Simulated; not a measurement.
# Ionising plutonium step by step, Pu⁷²⁺ to Pu⁹³⁺

Wanted: the ionisation ladder of plutonium and its errors against NIST. Each value is a difference of total energies (Δ-SCF).

Method: scalar-relativistic Kohn-Sham, exchange-only LDA, spin-polarised, spherical densities, point nucleus; open shells are filled with parallel spins first. Code: a radial shooting solver on a logarithmic mesh, Libxc functionals.

### Step 1. What is computed

| Property | Result |
| --- | --- |
| element | plutonium (Z = 94) |
| charges | 72 to 93 |
| first configuration | [Ar] 3d4 |
| last configuration | 1s1 |

Outer shells as boxes (Hund's rule):

Pu⁷²⁺
```
[Ar] core
3d [↑ ][↑ ][↑ ][↑ ][  ]
```

Pu⁹³⁺
```
1s [↑ ]
```

In the logs a row gives level, spin channel, occupation and eigenvalue; Etot, Ekin, Encl (electron-nucleus), Eh (Hartree) and Exc are energies, all in hartree; err is the last residual, it the number of iterations.

### Step 2. Pu⁷²⁺, [Ar] 3d4

Input:

```text
Z 94
configuration [Ar] 3d4
relativity scalar-relativistic
functional lda,
spin polarised
nucleus point
c 137.035999084
```

What it wrote:

```text
1s      1   1.0000       -4705.54326280
2s      1   1.0000       -1053.20659630
2p      1   3.0000        -904.42706735
3s      1   1.0000        -400.97025429
3p      1   3.0000        -358.76813579
3d      1   4.0000        -328.31070307
1s      2   1.0000       -4705.51142523
2s      2   1.0000       -1052.22528766
2p      2   3.0000        -903.56430916
3s      2   1.0000        -399.73418375
3p      2   3.0000        -357.57437000
3d      2   0.0000        -326.84414356
Etot -23751.12946842898
Ekin 29180.186789254876
Encl -55306.61098620413
Eh 2633.8936347459676
Exc -258.5989062256965
err 2.958498180492956e-09
it 13
```

3d up is the highest filled level (-8933.8 eV).

Sizes of the orbitals, from the radial functions (bohr):

| level | occupation | energy (eV) | <r> | outermost maximum (interpolated) | 90 % within | nodes |
| --- | --- | --- | --- | --- | --- | --- |
| 2p up | 3 | -24611 | 0.05167 | 0.0400 | 0.0845 | 0 |
| 2p down | 3 | -24587 | 0.05162 | 0.0400 | 0.0844 | 0 |
| 3s up | 1 | -10911.0 | 0.1373 | 0.129 | 0.201 | 2 |
| 3s down | 1 | -10877.3 | 0.1375 | 0.129 | 0.201 | 2 |
| 3p up | 3 | -9762.6 | 0.1400 | 0.131 | 0.208 | 1 |
| 3p down | 3 | -9730.1 | 0.1402 | 0.131 | 0.209 | 1 |
| 3d up | 4 | -8933.8 | 0.1255 | 0.106 | 0.192 | 0 |
| 3d down | 0 | -8893.9 | 0.1258 | 0.106 | 0.192 | 0 |

Radial density 4πr²ρ:

| r (bohr) | 4πr²ρ (e/bohr) |
| --- | --- |
| 0.000534 | 10.91 |
| 0.000735 | 16.72 |
| 0.00101 | 25.24 |
| 0.00141 | 37.69 |
| 0.00194 | 54.18 |
| 0.00267 | 74.95 |
| 0.00367 | 98.37 |
| 0.00510 | 120.8 |
| 0.00702 | 134.4 |
| 0.00967 | 134.2 |
| 0.0133 | 123.2 |
| 0.0185 | 118.7 |
| 0.0254 | 139.6 |
| 0.0350 | 170.6 |
| 0.0483 | 161.6 |
| 0.0670 | 110.6 |
| 0.0923 | 97.40 |
| 0.127 | 106.9 |
| 0.175 | 60.79 |
| 0.243 | 11.31 |
| 0.334 | 0.5369 |

### Step 3. Pu⁷³⁺, [Ar] 3d3

Input:

```text
Z 94
configuration [Ar] 3d3 4s0 4p0
relativity scalar-relativistic
functional lda,
spin polarised
nucleus point
c 137.035999084
```

What it wrote:

```text
1s      1   1.0000       -4714.37583960
2s      1   1.0000       -1061.66398907
2p      1   3.0000        -912.93657931
3s      1   1.0000        -407.34681884
3p      1   3.0000        -365.07808977
3d      1   3.0000        -335.02584593
4s      1   0.0000        -210.70713529
4p      1   0.0000        -194.03910161
1s      2   1.0000       -4714.35150811
2s      2   1.0000       -1060.89718429
2p      2   3.0000        -912.26308340
3s      2   1.0000        -406.37633471
3p      2   3.0000        -364.14015960
3d      2   0.0000        -333.86999977
4s      2   0.0000        -210.33729989
4p      2   0.0000        -193.68933521
Etot -23419.655157231544
Ekin 28842.476788767275
Encl -54481.683102988565
Eh 2469.6927346269167
Exc -250.14157763717367
err 3.4859648080613136e-09
it 13
```

Removing an electron from Pu⁷²⁺ costs 9019.9 eV. 3d up is the highest filled level (-9116.5 eV).

### Step 4. Pu⁷⁴⁺, [Ar] 3d2

Input:

```text
Z 94
configuration [Ar] 3d2 4s0 4p0
relativity scalar-relativistic
functional lda,
spin polarised
nucleus point
c 137.035999084
```

What it wrote:

```text
1s      1   1.0000       -4723.29735345
2s      1   1.0000       -1070.18457318
2p      1   3.0000        -921.51304253
3s      1   1.0000        -413.74478801
3p      1   3.0000        -371.41254149
3d      1   2.0000        -341.76946745
4s      1   0.0000        -214.83456312
4p      1   0.0000        -198.07931122
1s      2   1.0000       -4723.28082190
2s      2   1.0000       -1069.65014217
2p      2   3.0000        -921.04415363
3s      2   1.0000        -413.06428684
3p      2   3.0000        -370.75439693
3d      2   0.0000        -340.95578753
4s      2   0.0000        -214.57544231
4p      2   0.0000        -197.83373315
Etot -23081.450475013644
Ekin 28497.764206289095
Encl -53648.451809482955
Eh 2311.1571924028012
Exc -241.92006422258774
err 2.319054770293817e-09
it 13
```

Ionisation energy of Pu⁷³⁺: 9203.0 eV. The top filled level is 3d up, -9300.0 eV.

### Step 5. Pu⁷⁵⁺, [Ar] 3d1

Input:

```text
Z 94
configuration [Ar] 3d1
relativity scalar-relativistic
functional lda,
spin polarised
nucleus point
c 137.035999084
```

What it wrote:

```text
1s      1   1.0000       -4732.30745110
2s      1   1.0000       -1078.76425551
2p      1   3.0000        -930.15294146
3s      1   1.0000        -420.15784178
3p      1   3.0000        -377.76536805
3d      1   1.0000        -348.53358692
1s      2   1.0000       -4732.29902515
2s      2   1.0000       -1078.48367003
2p      2   3.0000        -929.90706004
3s      2   1.0000        -419.79779487
3p      2   3.0000        -377.41689772
3d      2   0.0000        -348.10128543
Etot -22736.49074192972
Ekin 28146.01935085309
Encl -52806.94921748283
Eh 2158.410909969017
Exc -233.97178526900007
err 1.44061663009374e-09
it 13
```

E(Pu⁷⁵⁺) − E(Pu⁷⁴⁺) = 9386.8 eV. The top filled level is 3d up, -9484.1 eV.

### Step 6. Pu⁷⁶⁺, [Ar]

Input:

```text
Z 94
configuration [Ar]
relativity scalar-relativistic
functional lda,
spin polarised
nucleus point
c 137.035999084
```

What it wrote:

```text
1s      1   1.0000       -4741.40565507
2s      1   1.0000       -1087.39715615
2p      1   3.0000        -938.85122190
3s      1   1.0000        -426.57657154
3p      1   3.0000        -384.12743482
1s      2   1.0000       -4741.40565507
2s      2   1.0000       -1087.39715615
2p      2   3.0000        -938.85122190
3s      2   1.0000        -426.57657154
3p      2   3.0000        -384.12743482
Etot -22384.7611829567
Ekin 27787.222801455246
Encl -51957.218458723255
Eh 2011.5784786694655
Exc -226.34400435815238
err 8.446510442061392e-10
it 13
```

Removing an electron from Pu⁷⁵⁺ costs 9571.0 eV. The top filled level is 3p, -10452.6 eV.

### Step 7. Pu⁷⁷⁺, [Ne] 3s2 3p5

Input:

```text
Z 94
configuration [Ne] 3s2 3p5 4s0 3d0
relativity scalar-relativistic
functional lda,
spin polarised
nucleus point
c 137.035999084
```

What it wrote:

```text
1s      1   1.0000       -4751.15962156
2s      1   1.0000       -1095.71697188
2p      1   3.0000        -947.29040408
3s      1   1.0000        -433.09166598
3p      1   3.0000        -390.59960940
4s      1   0.0000        -227.39882600
3d      1   0.0000        -362.04811353
1s      2   1.0000       -4750.95629478
2s      2   1.0000       -1095.55225491
2p      2   3.0000        -947.08506560
3s      2   1.0000        -432.63427166
3p      2   2.0000        -390.14428058
4s      2   0.0000        -227.20524958
3d      2   0.0000        -361.64459889
Etot -21997.907557830236
Ekin 27373.499303473407
Encl -51029.01897980814
Eh 1876.5679589222218
Exc -218.9558404177213
err 1.79948015574244e-09
it 13
```

Removing an electron from Pu⁷⁶⁺ costs 10526.8 eV. Highest occupied level: 3p down at -10616.4 eV.

### Step 8. Pu⁷⁸⁺, [Ne] 3s2 3p4

Input:

```text
Z 94
configuration [Ne] 3s2 3p4
relativity scalar-relativistic
functional lda,
spin polarised
nucleus point
c 137.035999084
```

What it wrote:

```text
1s      1   1.0000       -4760.98929069
2s      1   1.0000       -1104.09079725
2p      1   3.0000        -955.78566090
3s      1   1.0000        -439.64150987
3p      1   3.0000        -397.10891296
1s      2   1.0000       -4760.57542532
2s      2   1.0000       -1103.74888221
2p      2   3.0000        -955.36106277
3s      2   1.0000        -438.62589859
3p      2   1.0000        -396.09875721
Etot -21605.05020240782
Ekin 26953.25026089851
Encl -50093.47456034835
Eh 1747.1820487946748
Exc -212.0079517526513
err 2.4001502306371894e-09
it 13
```

Ionisation energy of Pu⁷⁷⁺: 10690.2 eV. 3p down is the highest filled level (-10778.4 eV).

### Step 9. Pu⁷⁹⁺, [Ne] 3s2 3p3

Input:

```text
Z 94
configuration [Ne] 3s2 3p3
relativity scalar-relativistic
functional lda,
spin polarised
nucleus point
c 137.035999084
```

What it wrote:

```text
1s      1   1.0000       -4770.89339610
2s      1   1.0000       -1112.51795663
2p      1   3.0000        -964.33628282
3s      1   1.0000        -446.22590296
3p      1   3.0000        -403.65516047
1s      2   1.0000       -4770.26139295
2s      2   1.0000       -1111.98110612
2p      2   3.0000        -963.67332142
3s      2   1.0000        -444.45901613
3p      2   0.0000        -401.89960250
Etot -21206.287895669047
Ekin 26526.594952153184
Encl -49150.74378382519
Eh 1623.5017782254076
Exc -205.64084222244387
err 2.036592963204004e-09
it 13
```

E(Pu⁷⁹⁺) − E(Pu⁷⁸⁺) = 10850.9 eV. The top filled level is 3p up, -10984.0 eV.

### Step 10. Pu⁸⁰⁺, [Ne] 3s2 3p2

Input:

```text
Z 94
configuration [Ne] 3s2 3p2
relativity scalar-relativistic
functional lda,
spin polarised
nucleus point
c 137.035999084
```

What it wrote:

```text
1s      1   1.0000       -4780.68407238
2s      1   1.0000       -1120.84282483
2p      1   3.0000        -972.74585736
3s      1   1.0000        -452.38881524
3p      1   2.0000        -409.78378981
1s      2   1.0000       -4780.25518445
2s      2   1.0000       -1120.47032455
2p      2   3.0000        -972.28787595
3s      2   1.0000        -451.07862851
3p      2   0.0000        -408.48295584
Etot -20799.80777379463
Ekin 26091.489220023126
Encl -48198.68083255511
Eh 1505.4367973148155
Exc -198.05295857746103
err 1.663739188509324e-09
it 13
```

Ionisation energy of Pu⁷⁹⁺: 11060.9 eV. 3p up is the highest filled level (-11150.8 eV).

### Step 11. Pu⁸¹⁺, [Ne] 3s2 3p1

Input:

```text
Z 94
configuration [Ne] 3s2 3p1
relativity scalar-relativistic
functional lda,
spin polarised
nucleus point
c 137.035999084
```

What it wrote:

```text
1s      1   1.0000       -4790.54320377
2s      1   1.0000       -1129.20882725
2p      1   3.0000        -981.19724616
3s      1   1.0000        -458.48509571
3p      1   1.0000        -415.84959066
1s      2   1.0000       -4790.32484692
2s      2   1.0000       -1129.01347058
2p      2   3.0000        -980.95848202
3s      2   1.0000        -457.73303667
3p      2   0.0000        -415.10354533
Etot -20387.21031459225
Ekin 25649.72391156359
Encl -47239.24591947926
Eh 1393.2217413105848
Exc -190.9100479871623
err 1.1346341736532953e-09
it 13
```

Removing an electron from Pu⁸⁰⁺ costs 11227.3 eV. The top filled level is 3p up, -11315.8 eV.

### Step 12. Pu⁸²⁺, [Ne] 3s2

Input:

```text
Z 94
configuration [Ne] 3s2 3p0 4s0
relativity scalar-relativistic
functional lda,
spin polarised
nucleus point
c 137.035999084
```

What it wrote:

```text
1s      1   1.0000       -4800.46911366
2s      1   1.0000       -1137.60987772
2p      1   3.0000        -989.68443797
3s      1   1.0000        -464.42204964
3p      1   0.0000        -421.76119419
4s      1   0.0000        -248.27796940
1s      2   1.0000       -4800.46911366
2s      2   1.0000       -1137.60987772
2p      2   3.0000        -989.68443797
3s      2   1.0000        -464.42204964
3p      2   0.0000        -421.76119419
4s      2   0.0000        -248.27796940
Etot -19968.59480190083
Ekin 25201.418783131092
Encl -46272.59749577036
Eh 1286.9371829571335
Exc -184.35327221869224
err 4.1014892308420544e-10
it 13
```

E(Pu⁸²⁺) − E(Pu⁸¹⁺) = 11391.1 eV. 3s is the highest filled level (-12637.6 eV).

### Step 13. Pu⁸³⁺, [Ne] 3s1

Input:

```text
Z 94
configuration [Ne] 3s1
relativity scalar-relativistic
functional lda,
spin polarised
nucleus point
c 137.035999084
```

What it wrote:

```text
1s      1   1.0000       -4810.65596212
2s      1   1.0000       -1146.26400497
2p      1   3.0000        -998.39650502
3s      1   1.0000        -471.18285205
1s      2   1.0000       -4810.36599279
2s      2   1.0000       -1145.98905133
2p      2   3.0000        -998.13658963
3s      2   0.0000        -469.49762619
Etot -19501.6080204921
Ekin 24644.45215946082
Encl -45154.5762579929
Eh 1187.0682711211857
Exc -178.5521930812065
err 1.010239405690849e-09
it 13
```

Removing an electron from Pu⁸²⁺ costs 12707.4 eV. 3s up is the highest filled level (-12821.5 eV).

### Step 14. Pu⁸⁴⁺, [Ne]

Input:

```text
Z 94
configuration [Ne]
relativity scalar-relativistic
functional lda,
spin polarised
nucleus point
c 137.035999084
```

What it wrote:

```text
1s      1   1.0000       -4820.61909178
2s      1   1.0000       -1154.68900306
2p      1   3.0000       -1006.89570701
1s      2   1.0000       -4820.61909178
2s      2   1.0000       -1154.68900306
2p      2   3.0000       -1006.89570701
Etot -19027.819241514237
Ekin 24079.2713669574
Encl -44027.78586654031
Eh 1093.3955858563577
Exc -172.70032778768282
err 7.416311039141068e-11
it 13
```

E(Pu⁸⁴⁺) − E(Pu⁸³⁺) = 12892.4 eV. Highest occupied level: 2p at -27399 eV.

### Step 15. Pu⁸⁵⁺, [He] 2s2 2p5

Input:

```text
Z 94
configuration [He] 2s2 2p5
relativity scalar-relativistic
functional lda,
spin polarised
nucleus point
c 137.035999084
```

What it wrote:

```text
1s      1   1.0000       -4844.42899150
2s      1   1.0000       -1171.64746818
2p      1   3.0000       -1024.54166476
1s      2   1.0000       -4843.58610795
2s      2   1.0000       -1170.42724308
2p      2   2.0000       -1023.17209009
Etot -18013.366404813158
Ekin 22972.546688357215
Encl -41744.67363567972
Eh 915.5808584045034
Exc -156.82031589515836
err 2.025094135960322e-10
it 13
```

Removing an electron from Pu⁸⁴⁺ costs 27605 eV. Highest occupied level: 2p down at -27842 eV.

### Step 16. Pu⁸⁶⁺, [He] 2s2 2p4

Input:

```text
Z 94
configuration [He] 2s2 2p4 3s0 3p0
relativity scalar-relativistic
functional lda,
spin polarised
nucleus point
c 137.035999084
```

What it wrote:

```text
1s      1   1.0000       -4868.43629493
2s      1   1.0000       -1188.71506680
2p      1   3.0000       -1042.31805147
3s      1   0.0000        -494.21571270
3p      1   0.0000        -451.59465125
1s      2   1.0000       -4866.62696811
2s      2   1.0000       -1185.97843710
2p      2   1.0000       -1039.24907148
3s      2   0.0000        -493.37555964
3p      2   0.0000        -450.70824749
Etot -16982.68878055019
Ekin 21847.246637095654
Encl -39441.79306639238
Eh 754.1643574193611
Exc -142.3067086728242
err 2.036751185075362e-10
it 13
```

E(Pu⁸⁶⁺) − E(Pu⁸⁵⁺) = 28046 eV. The top filled level is 2p down, -28279 eV.

### Step 17. Pu⁸⁷⁺, [He] 2s2 2p3

Input:

```text
Z 94
configuration [He] 2s2 2p3
relativity scalar-relativistic
functional lda,
spin polarised
nucleus point
c 137.035999084
```

What it wrote:

```text
1s      1   1.0000       -4892.63604034
2s      1   1.0000       -1205.88985178
2p      1   3.0000       -1060.22273954
1s      2   1.0000       -4889.65661936
2s      2   1.0000       -1201.05678018
2p      2   0.0000       -1054.81735682
Etot -15936.116394131104
Ekin 20703.762145762135
Encl -37119.66959121985
Eh 609.4178003139825
Exc -129.6267489873738
err 1.1658225208781927e-08
it 12
```

E(Pu⁸⁷⁺) − E(Pu⁸⁶⁺) = 28479 eV. 2p up is the highest filled level (-28850 eV).

### Step 18. Pu⁸⁸⁺, [He] 2s2 2p2

Input:

```text
Z 94
configuration [He] 2s2 2p2 3s0 3p0
relativity scalar-relativistic
functional lda,
spin polarised
nucleus point
c 137.035999084
```

What it wrote:

```text
1s      1   1.0000       -4916.22943305
2s      1   1.0000       -1221.96452421
2p      1   2.0000       -1076.89355463
3s      1   0.0000        -512.04872949
3p      1   0.0000        -469.55552114
1s      2   1.0000       -4914.08811350
2s      2   1.0000       -1218.34832502
2p      2   0.0000       -1072.85137464
3s      2   0.0000        -510.92029574
3p      2   0.0000        -468.37008480
Etot -14868.016059459462
Ekin 19535.3944657015
Encl -34771.49772044734
Eh 481.35423413110874
Exc -113.26703884473342
err 1.854904322585047e-08
it 11
```

Removing an electron from Pu⁸⁷⁺ costs 29064 eV. Highest occupied level: 2p up at -29304 eV.

### Step 19. Pu⁸⁹⁺, [He] 2s2 2p1

Input:

```text
Z 94
configuration [He] 2s2 2p1 3s0 3p0
relativity scalar-relativistic
functional lda,
spin polarised
nucleus point
c 137.035999084
```

What it wrote:

```text
1s      1   1.0000       -4939.89377367
2s      1   1.0000       -1237.84987238
2p      1   1.0000       -1093.36075170
3s      1   0.0000        -520.78654608
3p      1   0.0000        -478.35849362
1s      2   1.0000       -4938.71786513
2s      2   1.0000       -1235.74931098
2p      2   0.0000       -1091.01644145
3s      2   0.0000        -520.12630453
3p      2   0.0000        -477.66648104
Etot -13783.294528669481
Ekin 18347.910621136463
Encl -32403.39743608013
Eh 370.48828924777354
Exc -98.29600297358735
err 1.2352475269667791e-08
it 11
```

E(Pu⁸⁹⁺) − E(Pu⁸⁸⁺) = 29517 eV. The top filled level is 2p up, -29752 eV.

### Step 20. Pu⁹⁰⁺, [He] 2s2

Input:

```text
Z 94
configuration [He] 2s2
relativity scalar-relativistic
functional lda,
spin polarised
nucleus point
c 137.035999084
```

What it wrote:

```text
1s      1   1.0000       -4963.54091148
2s      1   1.0000       -1253.25782079
1s      2   1.0000       -4963.54091148
2s      2   1.0000       -1253.25782079
Etot -12682.288046432468
Ekin 17141.709714991586
Encl -30015.896544789764
Eh 277.0864813494959
Exc -85.18769798378563
err 1.3044419472411658e-08
it 8
```

E(Pu⁹⁰⁺) − E(Pu⁸⁹⁺) = 29960 eV. 2s is the highest filled level (-34103 eV).

### Step 21. Pu⁹¹⁺, [He] 2s1

Input:

```text
Z 94
configuration [He] 2s1
relativity scalar-relativistic
functional lda,
spin polarised
nucleus point
c 137.035999084
```

What it wrote:

```text
1s      1   1.0000       -4987.69644032
2s      1   1.0000       -1270.33547611
1s      2   1.0000       -4986.09623947
2s      2   0.0000       -1264.37759347
Etot -11422.761282826785
Ekin 15540.58627376431
Encl -27092.32735991862
Eh 203.45978893035817
Exc -74.47998560283139
err 1.8146135191603567e-08
it 8
```

Removing an electron from Pu⁹⁰⁺ costs 34273 eV. Highest occupied level: 2s up at -34568 eV.

### Step 22. Pu⁹²⁺, [He]

Input:

```text
Z 94
configuration [He]
relativity scalar-relativistic
functional lda,
spin polarised
nucleus point
c 137.035999084
```

What it wrote:

```text
1s      1   1.0000       -5010.39498713
1s      2   1.0000       -5010.39498713
Etot -10145.951779724792
Ekin 13916.567539287445
Encl -24145.226360251432
Eh 146.38918775352508
Exc -63.68214651432851
err 2.2194282215916596e-11
it 13
```

Removing an electron from Pu⁹¹⁺ costs 34744 eV. 1s is the highest filled level (-136340 eV).

### Step 23. Pu⁹³⁺, 1s1

Input:

```text
Z 94
configuration 1s1
relativity scalar-relativistic
functional lda,
spin polarised
nucleus point
c 137.035999084
```

What it wrote:

```text
1s      1   1.0000       -5083.55574715
Etot -5109.682095670825
Ekin 7021.475636860552
Encl -12135.941617788714
Eh 36.79758024676022
Exc -32.013694989423286
err 7.062145689076728e-12
it 13
```

E(Pu⁹³⁺) − E(Pu⁹²⁺) = 137044 eV. Highest occupied level: 1s up at -138331 eV.

### Step 24. Results

| species | configuration | Δ-SCF (eV) | −ε(HOMO) (eV) | NIST (eV) | error (%) |
| --- | --- | --- | --- | --- | --- |
| Pu⁷²⁺ | [Ar] 3d4 | 9019.9 | 8933.8 | 9130 (theory) | -1.2 |
| Pu⁷³⁺ | [Ar] 3d3 | 9203.0 | 9116.5 | 9310 (theory) | -1.1 |
| Pu⁷⁴⁺ | [Ar] 3d2 | 9386.8 | 9300.0 | 9520 (theory) | -1.4 |
| Pu⁷⁵⁺ | [Ar] 3d1 | 9571.0 | 9484.1 | 9700 (theory) | -1.3 |
| Pu⁷⁶⁺ | [Ar] | 10526.8 | 10452.6 | 10230 (theory) | +2.9 |
| Pu⁷⁷⁺ | [Ne] 3s2 3p5 | 10690.2 | 10616.4 | 10390 (theory) | +2.9 |
| Pu⁷⁸⁺ | [Ne] 3s2 3p4 | 10850.9 | 10778.4 | 10570 (theory) | +2.7 |
| Pu⁷⁹⁺ | [Ne] 3s2 3p3 | 11060.9 | 10984.0 | 10730 (theory) | +3.1 |
| Pu⁸⁰⁺ | [Ne] 3s2 3p2 | 11227.3 | 11150.8 | 12060 (theory) | -6.9 |
| Pu⁸¹⁺ | [Ne] 3s2 3p1 | 11391.1 | 11315.8 | 12260 (theory) | -7.1 |
| Pu⁸²⁺ | [Ne] 3s2 | 12707.4 | 12637.6 | 12660 (theory) | +0.4 |
| Pu⁸³⁺ | [Ne] 3s1 | 12892.4 | 12821.5 | 12840 (theory) | +0.4 |
| Pu⁸⁴⁺ | [Ne] | 27605 | 27399 | 26480 (theory) | +4.2 |
| Pu⁸⁵⁺ | [He] 2s2 2p5 | 28046 | 27842 | 26920 (theory) | +4.2 |
| Pu⁸⁶⁺ | [He] 2s2 2p4 | 28479 | 28279 | 27400 (theory) | +3.9 |
| Pu⁸⁷⁺ | [He] 2s2 2p3 | 29064 | 28850 | 27840 (theory) | +4.4 |
| Pu⁸⁸⁺ | [He] 2s2 2p2 | 29517 | 29304 | 32800 (theory) | -10.0 |
| Pu⁸⁹⁺ | [He] 2s2 2p1 | 29960 | 29752 | 33400 (theory) | -10.3 |
| Pu⁹⁰⁺ | [He] 2s2 | 34273 | 34103 | 34100 (theory) | +0.5 |
| Pu⁹¹⁺ | [He] 2s1 | 34744 | 34568 | 34626 (theory) | +0.3 |
| Pu⁹²⁺ | [He] | 137044 | 136340 | 136305 (theory) | +0.5 |
| Pu⁹³⁺ | 1s1 | 139042 | 138331 | 138640 (theory) | +0.3 |

**Reading.** Reference values: NIST Atomic Spectra Database (exp. measured, semi-emp. semi-empirical, theory a theoretical value adopted there). Per unit of the charge left behind, the cost jumps most at Pu⁹²⁺ ([He]): from 34744 to 137044 eV. There the highest level belongs to another shell. Minus the highest eigenvalue gives 99 to 100 % of the Δ-SCF value along the ladder. Open shells are spherical and high-spin; term and fine-structure splittings are not resolved. Spin-orbit splitting is averaged out at the scalar-relativistic level. Nuclear size, the Breit interaction and QED, all absent here, shift the 1s and 2s values of heavy ions.

Cost: 22 timed runs behind this needed 0.02 to 0.16 s of wall time each (median 0.1 s), on one thread (processor not recorded).
